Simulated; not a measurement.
# ZnInGaO4: relaxation and set-up runs, part 4 of 4

Aim: relax ZnInGaO4, then run the references that a scan would need.

DFT PBE, scalar-relativistic, plane waves, PAW. Earlier steps stand in the parts before.

### 6 Normal modes

File input.yaml:

```yaml
crystal:
  lattice:
    - [1.6778680567, 0.9687175742, 8.7048433037]
    - [-1.6778680567, 0.9687175742, 8.7048433037]
    - [0.0, -1.9374351484, 8.7048433037]
  atoms:
    - { symbol: Zn, position: [0.2188097768, 0.2188097768, 0.2188097768] }
    - { symbol: In, position: [0.0030792351, 0.0030792351, 0.0030792351] }
    - { symbol: Ga, position: [0.7870458987, 0.7870458987, 0.7870458987] }
    - { symbol: O, position: [0.2952832344, 0.2952832344, 0.2952832344] }
    - { symbol: O, position: [0.7112334344, 0.7112334344, 0.7112334344] }
    - { symbol: O, position: [0.1210293613, 0.1210293613, 0.1210293613] }
    - { symbol: O, position: [0.8635200593, 0.8635200593, 0.8635200593] }
basis:
  ecutwfc: 520.0
kpoints:
  mp_grid: { grid: [9, 9, 9] }
hamiltonian:
  xc: pbe
  pseudopotentials: { kind: paw, paw: { folder: soft_1 } }
scf:
  occupations: { method: gaussian, width: 0.05 }
output:
  eigenvalues: true
phonons:
  method: fd
  supercell: [1, 1, 1]
  amplitude: 0.02
  eigenvectors: true
  dielectric: false
```

Run with:

```sh
> dft run input.yaml --threads 2 --pin off --max-ram 4096MiB --backend cpu --events-out ev --progress --plain --runs-dir out
```

What it wrote:

```text
Warning: RAYON_NUM_THREADS=2 ignored (pool sized by the plan → 2); use --threads N
Engine: dft, aarch64-unknown-linux-gnu
Pseudopotentials: kind: paw
Pseudopotential: Zn, paw, valence charge 12, recommended cutoff 420 eV (normal), <dir>
Pseudopotential: In, paw, valence charge 13, recommended cutoff 420 eV (normal), <dir>
Pseudopotential: Ga, paw, valence charge 13, recommended cutoff 420 eV (normal), <dir>
Pseudopotential: O, paw, valence charge 6, recommended cutoff 420 eV (normal), <dir>
Functional definition: PBE
  parameter kappa = 0.804
  parameter beta = 0.06672455060314922
  exchange = pbe_x(kappa = kappa, mu = beta*pi^2/3)
  correlation = pbe_c(beta = beta)
Crystal: 7 atoms, lattice volume = 84.892 Å³
Basis set: ecut = 520 eV, 2289 PW (Γ), exchange–correlation on 144×144×144 points (8 copies of the dense FFT grid, shifted against one another)
Bands: 38, of which v1, the nominal top of the filled ones, is band 31 counted from 1 (30 counted from 0)
Symmetry: 6 space group operations
k-points: 85 of 729 (time reversal used)
Non-local potential: Zn, projectors of the file, l = 0: 2, l = 1: 2, l = 2: 3, l = 3: 1
Non-local potential: In, projectors of the file, l = 0: 2, l = 1: 2, l = 2: 2, l = 3: 1
Non-local potential: Ga, projectors of the file, l = 0: 2, l = 1: 2, l = 2: 3, l = 3: 1
Non-local potential: O, projectors of the file, l = 0: 2, l = 1: 2, l = 2: 1
PAW form: soft (Blöchl's): semilocal exchange-correlation on the pseudo side does not see the compensation charge
PAW one-centre angular grid: Zn, 590 points (default); XC on 64 Gauss nodes
PAW one-centre angular grid: In, 590 points (default); XC on 64 Gauss nodes
PAW one-centre angular grid: Ga, 590 points (default); XC on 64 Gauss nodes
PAW one-centre angular grid: O, 110 points (default); XC on 64 Gauss nodes
Initial density: superposition of atomic densities (chi_scale 0.1, normalization cell, long waves kept (reshape's long-wave potential 0.54 eV rms))
Initial wavefunctions: pseudopotential atomic-orbital guess
Functional: x = pbe(κ = 0.804, μ = 0.2195149727645171), c = pbe(β = 0.06672455060314922)
SCF iter   1: F=—  HF=-14972.687089 eV  |F-HF|=—  |Δ(HF+E_count)|=         —  Δρ=9.74e-2  dr2=4.86e0  ethr=3.10e-3  ⟨swp⟩=6.0  Hψ=13076  notcnv=0  defer=1
preconditioner: auto → Resta (q_TF=auto, 2.589 Å⁻¹)  ε∞=4.8  [insulator: Δε(μ)=1.540 eV  Ē_g=16.308 eV  σ=0.050 eV  W_gap=1.00  n_scr=30 (ndim 8)  ℏωp=31.7 eV  f_vac=0.002  D(μ)=0.00/eV (n_scr^D=0)  ε∞_Penn≈4.8]
SCF iter   2: F=—  HF=-14971.547552 eV  |F-HF|=—  |Δ(HF+E_count)|=    1.14e0  Δρ=3.90e-2  dr2=1.06e0  ethr=3.10e-3  ⟨swp⟩=2.2  Hψ=6652  notcnv=0  defer=166
SCF iter   3: F=—  HF=-14971.266586 eV  |F-HF|=—  |Δ(HF+E_count)|=   2.81e-1  Δρ=1.92e-2  dr2=2.77e-1  ethr=1.71e-3  ⟨swp⟩=2.1  Hψ=5763  notcnv=0  defer=161
SCF iter   4: F=—  HF=-14971.186082 eV  |F-HF|=—  |Δ(HF+E_count)|=   8.05e-2  Δρ=7.67e-3  dr2=3.61e-2  ethr=4.47e-4  ⟨swp⟩=2.7  Hψ=5418  notcnv=0  defer=155
SCF iter   5: F=—  HF=-14971.200758 eV  |F-HF|=—  |Δ(HF+E_count)|=   1.47e-2  Δρ=3.18e-3  dr2=6.00e-3  ethr=5.83e-5  ⟨swp⟩=2.0  Hψ=6635  notcnv=0  defer=159
SCF iter   6: F=—  HF=-14971.197106 eV  |F-HF|=—  |Δ(HF+E_count)|=   3.65e-3  Δρ=1.06e-3  dr2=6.80e-4  ethr=9.68e-6  ⟨swp⟩=2.0  Hψ=5928  notcnv=0  defer=159
SCF iter   7: F=—  HF=-14971.197655 eV  |F-HF|=—  |Δ(HF+E_count)|=   5.50e-4  Δρ=5.52e-4  dr2=2.15e-4  ethr=1.10e-6  ⟨swp⟩=2.0  Hψ=4777  notcnv=0  defer=159
SCF iter   8: F=—  HF=-14971.197928 eV  |F-HF|=—  |Δ(HF+E_count)|=   2.72e-4  Δρ=1.24e-4  dr2=7.37e-6  ethr=3.47e-7  ⟨swp⟩=2.0  Hψ=5493  notcnv=0  defer=159
SCF iter   9: F=—  HF=-14971.197925 eV  |F-HF|=—  |Δ(HF+E_count)|=   3.02e-6  Δρ=2.86e-5  dr2=7.10e-7  ethr=1.19e-8  ⟨swp⟩=2.0  Hψ=5201  notcnv=0  defer=159
SCF iter  10: F=—  HF=-14971.197979 eV  |F-HF|=—  |Δ(HF+E_count)|=   5.40e-5  Δρ=9.03e-6  dr2=5.30e-8  ethr=1.15e-9  ⟨swp⟩=2.0  Hψ=5458  notcnv=0  defer=159
[... 3 lines left out ...]
SCF 1 converged in 13 iterations: F = -14971.197979 eV  dr2 = 2.27e-10
Symmetry: 2 space group operations
k-points: 205 of 729 (time reversal used)
Initial density: handed on by an earlier stage of this run
Initial wavefunctions: those handed on with the density
[... 2 lines left out ...]
preconditioner: auto → Resta (q_TF=auto, 2.589 Å⁻¹)  ε∞=5.2  [insulator: Δε(μ)=1.107 eV  Ē_g=15.417 eV  σ=0.050 eV  W_gap=1.00  n_scr=30 (ndim 8)  ℏωp=31.7 eV  f_vac=0.049  D(μ)=0.00/eV (n_scr^D=0)  ε∞_Penn≈5.2]
[... 9 lines left out ...]
SCF 2 converged in 10 iterations: F = -14971.195737 eV  dr2 = 4.36e-11
[... 2 lines left out ...]
preconditioner: auto → Resta (q_TF=auto, 2.589 Å⁻¹)  ε∞=5.2  [insulator: Δε(μ)=1.122 eV  Ē_g=15.412 eV  σ=0.050 eV  W_gap=1.00  n_scr=30 (ndim 8)  ℏωp=31.7 eV  f_vac=0.047  D(μ)=0.00/eV (n_scr^D=0)  ε∞_Penn≈5.2]
[... 6 lines left out ...]
SCF 3 converged in 7 iterations: F = -14971.195663 eV  dr2 = 1.74e-11
[... 2 lines left out ...]
preconditioner: auto → Resta (q_TF=auto, 2.589 Å⁻¹)  ε∞=5.2  [insulator: Δε(μ)=1.096 eV  Ē_g=15.415 eV  σ=0.050 eV  W_gap=1.00  n_scr=30 (ndim 8)  ℏωp=31.7 eV  f_vac=0.048  D(μ)=0.00/eV (n_scr^D=0)  ε∞_Penn≈5.2]
[... 8 lines left out ...]
SCF 4 converged in 9 iterations: F = -14971.195774 eV  dr2 = 4.86e-11
[... 2 lines left out ...]
preconditioner: auto → Resta (q_TF=auto, 2.589 Å⁻¹)  ε∞=5.2  [insulator: Δε(μ)=1.136 eV  Ē_g=15.414 eV  σ=0.050 eV  W_gap=1.00  n_scr=30 (ndim 8)  ℏωp=31.7 eV  f_vac=0.048  D(μ)=0.00/eV (n_scr^D=0)  ε∞_Penn≈5.2]
[... 6 lines left out ...]
SCF 5 converged in 7 iterations: F = -14971.195682 eV  dr2 = 1.39e-11
[... 2 lines left out ...]
preconditioner: auto → Resta (q_TF=auto, 2.589 Å⁻¹)  ε∞=5.2  [insulator: Δε(μ)=1.096 eV  Ē_g=15.412 eV  σ=0.050 eV  W_gap=1.00  n_scr=30 (ndim 8)  ℏωp=31.7 eV  f_vac=0.047  D(μ)=0.00/eV (n_scr^D=0)  ε∞_Penn≈5.2]
[... 9 lines left out ...]
SCF 6 converged in 10 iterations: F = -14971.196411 eV  dr2 = 6.45e-11
[... 2 lines left out ...]
preconditioner: auto → Resta (q_TF=auto, 2.589 Å⁻¹)  ε∞=5.2  [insulator: Δε(μ)=1.124 eV  Ē_g=15.416 eV  σ=0.050 eV  W_gap=1.00  n_scr=30 (ndim 8)  ℏωp=31.7 eV  f_vac=0.048  D(μ)=0.00/eV (n_scr^D=0)  ε∞_Penn≈5.2]
[... 7 lines left out ...]
SCF 7 converged in 8 iterations: F = -14971.196357 eV  dr2 = 2.50e-11
[... 2 lines left out ...]
preconditioner: auto → Resta (q_TF=auto, 2.589 Å⁻¹)  ε∞=5.2  [insulator: Δε(μ)=1.136 eV  Ē_g=15.415 eV  σ=0.050 eV  W_gap=1.00  n_scr=30 (ndim 8)  ℏωp=31.7 eV  f_vac=0.048  D(μ)=0.00/eV (n_scr^D=0)  ε∞_Penn≈5.2]
[... 9 lines left out ...]
SCF 8 converged in 10 iterations: F = -14971.196130 eV  dr2 = 4.41e-11
[... 2 lines left out ...]
preconditioner: auto → Resta (q_TF=auto, 2.589 Å⁻¹)  ε∞=5.2  [insulator: Δε(μ)=1.087 eV  Ē_g=15.415 eV  σ=0.050 eV  W_gap=1.00  n_scr=30 (ndim 8)  ℏωp=31.7 eV  f_vac=0.048  D(μ)=0.00/eV (n_scr^D=0)  ε∞_Penn≈5.2]
[... 6 lines left out ...]
SCF 9 converged in 7 iterations: F = -14971.196193 eV  dr2 = 3.83e-11
[... 2 lines left out ...]
preconditioner: auto → Resta (q_TF=auto, 2.589 Å⁻¹)  ε∞=5.2  [insulator: Δε(μ)=1.112 eV  Ē_g=15.413 eV  σ=0.050 eV  W_gap=1.00  n_scr=30 (ndim 8)  ℏωp=31.7 eV  f_vac=0.048  D(μ)=0.00/eV (n_scr^D=0)  ε∞_Penn≈5.2]
[... 9 lines left out ...]
SCF 10 converged in 10 iterations: F = -14971.195881 eV  dr2 = 5.33e-11
[... 2 lines left out ...]
preconditioner: auto → Resta (q_TF=auto, 2.589 Å⁻¹)  ε∞=5.2  [insulator: Δε(μ)=1.120 eV  Ē_g=15.416 eV  σ=0.050 eV  W_gap=1.00  n_scr=30 (ndim 8)  ℏωp=31.7 eV  f_vac=0.048  D(μ)=0.00/eV (n_scr^D=0)  ε∞_Penn≈5.2]
[... 6 lines left out ...]
SCF 11 converged in 7 iterations: F = -14971.195930 eV  dr2 = 2.71e-11
[... 2 lines left out ...]
preconditioner: auto → Resta (q_TF=auto, 2.589 Å⁻¹)  ε∞=5.2  [insulator: Δε(μ)=1.155 eV  Ē_g=15.416 eV  σ=0.050 eV  W_gap=1.00  n_scr=30 (ndim 8)  ℏωp=31.7 eV  f_vac=0.048  D(μ)=0.00/eV (n_scr^D=0)  ε∞_Penn≈5.2]
[... 8 lines left out ...]
SCF iter  10: F=—  HF=-14971.195172 eV  |F-HF|=—  |Δ(HF+E_count)|=   1.05e-9  Δρ=6.03e-7  dr2=2.68e-10  ethr=1.93e-12  ⟨swp⟩=2.0  Hψ=13775  notcnv=0  defer=318
SCF iter  11: F=-14971.195172 eV  HF=-14971.195172 eV  |F-HF|=5.46e-12  |Δ(HF+E_count)|=  1.00e-10  Δρ=2.74e-7  dr2=4.97e-11  ethr=1.00e-12  ⟨swp⟩=4.9  Hψ=28024  notcnv=0
SCF 12 converged in 11 iterations: F = -14971.195172 eV  dr2 = 4.97e-11
iter 1 solved again at ethr=3.71e-8 eV; its pass at ethr=3.10e-3 eV (dr2=2.30e-5 eV) is discarded
SCF iter   1: F=—  HF=-14971.195135 eV  |F-HF|=—  |Δ(HF+E_count)|=         —  Δρ=3.83e-4  dr2=2.88e-5  ethr=3.71e-8  ⟨swp⟩=2.0  Hψ=32145  notcnv=0  defer=288
preconditioner: auto → Resta (q_TF=auto, 2.589 Å⁻¹)  ε∞=5.2  [insulator: Δε(μ)=1.067 eV  Ē_g=15.412 eV  σ=0.050 eV  W_gap=1.00  n_scr=30 (ndim 8)  ℏωp=31.7 eV  f_vac=0.048  D(μ)=0.00/eV (n_scr^D=0)  ε∞_Penn≈5.2]
SCF iter   2: F=—  HF=-14971.195117 eV  |F-HF|=—  |Δ(HF+E_count)|=   1.78e-5  Δρ=1.69e-4  dr2=4.83e-6  ethr=3.71e-8  ⟨swp⟩=2.0  Hψ=8884  notcnv=0  defer=288
SCF iter   3: F=—  HF=-14971.195173 eV  |F-HF|=—  |Δ(HF+E_count)|=   5.53e-5  Δρ=4.33e-5  dr2=4.98e-7  ethr=7.80e-9  ⟨swp⟩=2.0  Hψ=10208  notcnv=0  defer=288
SCF iter   4: F=—  HF=-14971.195173 eV  |F-HF|=—  |Δ(HF+E_count)|=   4.32e-8  Δρ=9.20e-6  dr2=2.76e-8  ethr=8.03e-10  ⟨swp⟩=2.0  Hψ=13127  notcnv=0  defer=288
SCF iter   5: F=—  HF=-14971.195173 eV  |F-HF|=—  |Δ(HF+E_count)|=   1.06e-7  Δρ=5.32e-6  dr2=1.62e-8  ethr=4.44e-11  ⟨swp⟩=2.0  Hψ=13770  notcnv=0  defer=288
SCF iter   6: F=—  HF=-14971.195173 eV  |F-HF|=—  |Δ(HF+E_count)|=   4.09e-9  Δρ=1.12e-6  dr2=4.99e-10  ethr=2.61e-11  ⟨swp⟩=2.0  Hψ=13699  notcnv=0  defer=288
SCF iter   7: F=—  HF=-14971.195173 eV  |F-HF|=—  |Δ(HF+E_count)|=  3.77e-10  Δρ=6.32e-7  dr2=2.31e-10  ethr=1.00e-12  ⟨swp⟩=5.0  Hψ=29927  notcnv=0
Step cancelled. What follows is not a result of the run: it is the report of the last solve that finished, which converged after 11 SCF iterations.
Free energy (F): -14971.195172 eV
Harris-Foulkes:  -14971.195172 eV  (|F-HF|=5.46e-12)
Internal energy: -14971.195172 eV  (E = F + TS)
E sigma→0 (E₀):  -14971.195172 eV
Fermi energy:    8.390105 eV
--- Per-component energies (eV) ---
  E_band       = -7.714015
  E_kinetic    = 1150.236715
  E_local      = -5549.245604  (includes V_loc(G=0)·N_el)
  E_nonlocal   = 1279.920969
  E_hartree    = 2487.105072
  E_xc         = -565.847071
  E_vxc        = -555.861025  (∫ρ·V_xc dr)
  E_paw        = -8767.625344  (= ΣΔE_a)
  E_vpaw       = -1306.976257  (= ΣTr[D̂ρ^β])
  E_aug_tail   = 0.000954  (compensation charges beyond the density's cutoff)
  E_ewald      = -5005.740864
  E_smearing   = -0.000000  (= −TS)
  E_closure    = -0.000000  (closes the sum)
  Σ components = -14971.195172   (vs F -14971.195172, Δ=0.00e0)
--- Forces (eV/Å), atoms counted from 1 ---
  atom   1  Zn    -0.00000000     0.00320031     0.04843101
  atom   2  In    -0.00000000     0.00049793     0.05641045
  atom   3  Ga    -0.00000000    -0.20757246    -0.19839970
  atom   4  O      0.00000000     0.00077094    -0.04771225
  atom   5  O     -0.00000000     0.01232422     0.05262029
  atom   6  O      0.00000000     0.17821857     0.03914920
  atom   7  O     -0.00000000     0.01256028     0.04949968
  max |Σ_I F_I| component: 1.32e-6 eV/Å
End of that report.
Error: SIGTERM received: cancelled by the caller after 7 completed SCF iterations
```

Wall time 17 min (2 threads of Arm Neoverse N1, shared host).

The run hit its time limit, so its numbers aren't used.

### 7 What came out

The summary covers parts 1 to 4.

| quantity | value |
| --- | --- |
| relaxed cell (conventional) | a = 3.356 Å, b = 3.356 Å, c = 26.115 Å, α = 90.00°, β = 90.00°, γ = 120.00° |
| space group (0.01 Å) | R3m (No. 160) |
| volume | 12.13 Å³/atom |
| gap on the mesh | 1.12 eV |
| step 5, run with dispersion d3bjatm, ecutwfc left out (against step 4) | -189.3 meV/atom; the pressure goes from 0.0 to -2.4 GPa |

**Reading.** Relaxation left the volume within 0.5 % of the start.

The gaps are Kohn-Sham values of a semilocal functional, not quasiparticle or optical gaps. Such gaps usually fall short of the measured ones. Spin-orbit coupling is left out, though the cell holds In; it can move the gap.
